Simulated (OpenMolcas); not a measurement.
# Rh³⁺ among point charges: CASSCF and CASPT2 levels and susceptibility, part 2 of 2

How does a field of 6 point charges split the states of Rh³⁺, and what χT follows?

OpenMolcas 26.06; ANO-RCC-VDZP, DKH2, active space 6 electrons in 5 orbitals (4d), orbitals: per spin and parity. Surroundings: 6 point charges of -0.65 e arranged as an octahedron (Oh), 1.8 Å from the ion.

### Step 7. CASPT2: IPEA 0.25, imaginary shift 0.1 (closed shells correlated: 4s 4p)

a.inp

```
>>> COPY JOB001 $Project.JobIph
&CASPT2
Multistate=5 1 2 3 4 5
NoMult
Frozen=8 6
IPEA=0.25
Imaginary=0.1
MaxIter=60
WThr=0.0 0.3 0.05
PrWF=0.5
NoMix
>>> COPY JOB002 $Project.JobIph
&CASPT2
Multistate=45 1 2 3 4 5 6 7 8 9 10 11 12 13 14 15 16 17 18 19 20 21 22
23 24 25 26 27 28 29 30 31 32 33 34 35 36 37 38 39 40 41 42 43 44 45
NoMult
Frozen=8 6
IPEA=0.25
Imaginary=0.1
MaxIter=60
WThr=0.0 0.3 0.05
PrWF=0.5
NoMix
>>> COPY JOB003 $Project.JobIph
&CASPT2
Multistate=50 1 2 3 4 5 6 7 8 9 10 11 12 13 14 15 16 17 18 19 20 21 22
23 24 25 26 27 28 29 30 31 32 33 34 35 36 37 38 39 40 41 42 43 44 45 46
47 48 49 50
NoMult
Frozen=8 6
IPEA=0.25
Imaginary=0.1
MaxIter=60
WThr=0.0 0.3 0.05
PrWF=0.5
NoMix
```

The program printed:

```text
Orbital specifications:
      -----------------------

      Symmetry species                           1   2
                                                ag  au
      Frozen orbitals                            8   6
      Inactive orbitals                          1   3
      Active orbitals                            5   0
      Secondary orbitals                         7  13
      Deleted orbitals                           0   0
      Number of basis functions                 21  22
Type of calculation                        SS-CASPT2
      Fock operator                              state-specific
      IPEA shift                                 0.25
      Real shift                                 0.00
      Imaginary shift                            0.10
      The input orbitals will be transformed to quasi-canonical
Reference energy:       -4781.9806681868
      E2 (Non-variational):      -0.2775772777
      Shift correction:          -0.0001356494
      E2 (Variational):          -0.2777129271
      Total energy:           -4782.2583811138
      Residual norm:              0.0000002502
      Reference weight:           0.94516
      Contributions to the CASPT2 correlation energy
      Active & Virtual Only:         -0.0888748533
      One Inactive Excited:          -0.1292111242
      Two Inactive Excited:          -0.0594913002
Reference energy:       -4781.9806681868
      E2 (Non-variational):      -0.2775778438
      Shift correction:          -0.0001356604
      E2 (Variational):          -0.2777135042
      Total energy:           -4782.2583816910
      Residual norm:              0.0000002492
      Reference weight:           0.94516
      Contributions to the CASPT2 correlation energy
      Active & Virtual Only:         -0.0888754621
      One Inactive Excited:          -0.1292110858
      Two Inactive Excited:          -0.0594912960
::    CASPT2 Root  1     Total energy:  -4782.25838111
::    CASPT2 Root  2     Total energy:  -4782.25838169
::    CASPT2 Root  3     Total energy:  -4782.25838029
::    CASPT2 Root  4     Total energy:  -4782.23397357
::    CASPT2 Root  5     Total energy:  -4782.23400434
Orbital specifications:
      -----------------------

      Symmetry species                           1   2
                                                ag  au
      Frozen orbitals                            8   6
      Inactive orbitals                          1   3
      Active orbitals                            5   0
      Secondary orbitals                         7  13
      Deleted orbitals                           0   0
      Number of basis functions                 21  22
Type of calculation                        SS-CASPT2
      Fock operator                              state-specific
      IPEA shift                                 0.25
      Real shift                                 0.00
      Imaginary shift                            0.10
      The input orbitals will be transformed to quasi-canonical
Reference energy:       -4781.9063587525
      E2 (Non-variational):      -0.2809141033
      Shift correction:          -0.0001305882
      E2 (Variational):          -0.2810446914
      Total energy:           -4782.1874034439
      Residual norm:              0.0000000299
      Reference weight:           0.94535
      Contributions to the CASPT2 correlation energy
      Active & Virtual Only:         -0.0886581478
      One Inactive Excited:          -0.1324005200
      Two Inactive Excited:          -0.0598554355
Reference energy:       -4781.9063587525
      E2 (Non-variational):      -0.2823667003
      Shift correction:          -0.0001333630
      E2 (Variational):          -0.2825000633
      Total energy:           -4782.1888588158
      Residual norm:              0.0000000320
      Reference weight:           0.94473
      Contributions to the CASPT2 correlation energy
      Active & Virtual Only:         -0.0892205165
      One Inactive Excited:          -0.1330889725
      Two Inactive Excited:          -0.0600572113
::    CASPT2 Root  1     Total energy:  -4782.18740344
::    CASPT2 Root  2     Total energy:  -4782.18885882
::    CASPT2 Root  3     Total energy:  -4782.18878642
::    CASPT2 Root  4     Total energy:  -4782.17934041
::    CASPT2 Root  5     Total energy:  -4782.18013433
::    CASPT2 Root  6     Total energy:  -4782.17949158
::    CASPT2 Root  7     Total energy:  -4782.17260730
::    CASPT2 Root  8     Total energy:  -4782.17300607
::    CASPT2 Root  9     Total energy:  -4782.17258162
::    CASPT2 Root 10     Total energy:  -4782.16374390
::    CASPT2 Root 11     Total energy:  -4782.16416215
::    CASPT2 Root 12     Total energy:  -4782.16453224
::    CASPT2 Root 13     Total energy:  -4782.16450124
::    CASPT2 Root 14     Total energy:  -4782.16453200
::    CASPT2 Root 15     Total energy:  -4782.16626927
::    CASPT2 Root 16     Total energy:  -4782.16534783
::    CASPT2 Root 17     Total energy:  -4782.16604567
::    CASPT2 Root 18     Total energy:  -4782.15276728
::    CASPT2 Root 19     Total energy:  -4782.15280865
::    CASPT2 Root 20     Total energy:  -4782.15283005
::    CASPT2 Root 21     Total energy:  -4782.15297890
::    CASPT2 Root 22     Total energy:  -4782.14773492
::    CASPT2 Root 23     Total energy:  -4782.14772368
::    CASPT2 Root 24     Total energy:  -4782.14768848
::    CASPT2 Root 25     Total energy:  -4782.14415602
::    CASPT2 Root 26     Total energy:  -4782.14419031
::    CASPT2 Root 27     Total energy:  -4782.13629347
::    CASPT2 Root 28     Total energy:  -4782.12748197
::    CASPT2 Root 29     Total energy:  -4782.12749810
::    CASPT2 Root 30     Total energy:  -4782.12746575
Orbital specifications:
      -----------------------

      Symmetry species                           1   2
                                                ag  au
      Frozen orbitals                            8   6
      Inactive orbitals                          1   3
      Active orbitals                            5   0
      Secondary orbitals                         7  13
      Deleted orbitals                           0   0
      Number of basis functions                 21  22
Type of calculation                        SS-CASPT2
      Fock operator                              state-specific
      IPEA shift                                 0.25
      Real shift                                 0.00
      Imaginary shift                            0.10
      The input orbitals will be transformed to quasi-canonical
Reference energy:       -4781.8815557397
      E2 (Non-variational):      -0.2786356736
      Shift correction:          -0.0001248202
      E2 (Variational):          -0.2787604938
      Total energy:           -4782.1603162335
      Residual norm:              0.0000004132
      Reference weight:           0.94671
      Contributions to the CASPT2 correlation energy
      Active & Virtual Only:         -0.0876394157
      One Inactive Excited:          -0.1309846819
      Two Inactive Excited:          -0.0600115761
Reference energy:       -4781.8664833591
      E2 (Non-variational):      -0.2827986443
      Shift correction:          -0.0001338929
      E2 (Variational):          -0.2829325372
      Total energy:           -4782.1494158963
      Residual norm:              0.0000007483
      Reference weight:           0.94461
      Contributions to the CASPT2 correlation energy
      Active & Virtual Only:         -0.0871453909
      One Inactive Excited:          -0.1380654704
      Two Inactive Excited:          -0.0575877830
::    CASPT2 Root  1     Total energy:  -4782.16031623
::    CASPT2 Root  2     Total energy:  -4782.14941590
::    CASPT2 Root  3     Total energy:  -4782.14793747
::    CASPT2 Root  4     Total energy:  -4782.14943698
::    CASPT2 Root  5     Total energy:  -4782.13599172
::    CASPT2 Root  6     Total energy:  -4782.13591634
::    CASPT2 Root  7     Total energy:  -4782.13614004
::    CASPT2 Root  8     Total energy:  -4782.12957767
::    CASPT2 Root  9     Total energy:  -4782.12969009
::    CASPT2 Root 10     Total energy:  -4782.12811564
::    CASPT2 Root 11     Total energy:  -4782.12249821
::    CASPT2 Root 12     Total energy:  -4782.12248663
::    CASPT2 Root 13     Total energy:  -4782.12149387
::    CASPT2 Root 14     Total energy:  -4782.11863295
::    CASPT2 Root 15     Total energy:  -4782.12075591
::    CASPT2 Root 16     Total energy:  -4782.12098223
::    CASPT2 Root 17     Total energy:  -4782.12074937
::    CASPT2 Root 18     Total energy:  -4782.10802916
::    CASPT2 Root 19     Total energy:  -4782.10779357
::    CASPT2 Root 20     Total energy:  -4782.10621672
::    CASPT2 Root 21     Total energy:  -4782.10640025
::    CASPT2 Root 22     Total energy:  -4782.10642644
::    CASPT2 Root 23     Total energy:  -4782.10894529
::    CASPT2 Root 24     Total energy:  -4782.10884731
::    CASPT2 Root 25     Total energy:  -4782.10872947
::    CASPT2 Root 26     Total energy:  -4782.09512383
::    CASPT2 Root 27     Total energy:  -4782.08792976
::    CASPT2 Root 28     Total energy:  -4782.08802732
::    CASPT2 Root 29     Total energy:  -4782.07977958
::    CASPT2 Root 30     Total energy:  -4782.07305377
```

This run took 4.9 s in all on 1 thread of Arm Neoverse V2, shared host.

SS-CASPT2: lowest energy less the reference's lowest, -0.2777 hartree; reference weights 0.934 to 0.947.

Spin-free states, with their symmetry labels:

```
state  degeneracy  E (cm-1)  free-ion L (%)
  5T2           3         0         D (100)
   5E           2      5353         D (100)
  3T1           3     15370          H (63)
  3T2           3     17278          H (76)
  3T1           3     18798          H (67)
  3T1           3     20300          P (59)
  3T2           3     20600          G (74)
   3E           2     20725          H (79)
  1A1           1     21523          I (48)
  3A2           1     23133         F (100)
  3T2           3     23172          F (72)
  1T1           3     24022          I (67)
  3T1           3     24288          H (42)
   3E           2     25066          G (76)
  3A1           1     26795         G (100)
  1T2           3     26856          I (96)
   1E           2     28257          G (67)
  3T2           3     28340          D (92)
  1A1           1     28590          I (49)
  3T1           3     28729          G (47)
  1T2           3     29897          I (72)
  1T1           3     30189          G (66)
  1A2           1     30671          I (98)
   3E           2     31268          D (95)
```

With spin-orbit coupling:

```
E (cm-1)  Degeneracy  Label  2S+1
       0           3     T2     5
     470           2      E     5
     610           3     T1     5
    1110           1     A1     5
    1630           3     T1     5
    1840           3     T2     5
    6600           1     A2     5
    6650           3     T2     5
    6690           2      E     5
    6820           3     T1     5
    6920           1     A1     5
   15610           1     A1     3
   15640           2      E     3
   15910           3     T2     3
   16850           3     T1     3
   17760           3     T1     3
   18140           1     A2     3
   18280           3     T2     3
   18400           2      E     3
   19130           2      E     3
   19580           3     T1     3
   19690           3     T2     3
   20250           1     A1     3
   20650           3     T1     3
```

Powder χT (cm³ K/mol): 3.39 at 2 K, 3.40 at 5 K, 3.43 at 10 K, 3.47 at 20 K, 3.62 at 50 K, 3.85 at 100 K, 4.07 at 150 K, 4.24 at 200 K, 4.38 at 250 K, 4.48 at 300 K.

### Step 8. The methods side by side

A. CASSCF
B. SS-CASPT2, IPEA 0.25, imaginary shift 0.1 (closed shells correlated: 4s 4p)

```
method  ground state  first state of that spin (cm-1)  first gap with spin-orbit (cm-1)  χT at 300 K
     A           5T2                          5E 5065                             464.9         4.51
     B           5T2                          5E 5353                             471.9         4.48
```

### Step 9. Outcome

What follows sums up all 2 parts.

| quantity | value |
| --- | --- |
| method | SS-CASPT2, IPEA 0.25, imaginary shift 0.1 (closed shells correlated: 4s 4p) |
| spin-free ground state | 5T2, 3-fold in its orbital part |
| first state of the same spin within the active space | 5E at 5350 cm⁻¹ |
| lowest level | 3-fold T2 |
| next level | 471.9 cm⁻¹ |
| χT at 300 K | 4.48 cm³ K/mol |
| effective moment at 300 K | 5.98 μB |

Cost by method:

| method | time of its own steps | time with the reference |
| --- | --- | --- |
| A. CASSCF | 19 s | 19 s |
| B. SS-CASPT2, IPEA 0.25, imaginary shift 0.1, +4s 4p | 4.9 s | 24 s |

Times are of one thread on a shared host.

**Reading.** The spin-free ground state (5T2) comes to 100 % from free-ion D terms and keeps the highest spin of the shell. χT at 300 K is 4.48, against 3.01 cm³ K/mol for the spin alone, so orbital moment adds to it. An active space of the d shell alone favours high spin; real ions in strong fields can be low spin. CASPT2 does not keep the components of a term degenerate, and the means are used. The field of point charges can differ much from that of real complexes. With metal d orbitals alone active, the gaps between spin states are rough; where two lie within a few thousand cm-1, their order is open. Point charges carry no covalency, so the field is a model and not that of real ligands.
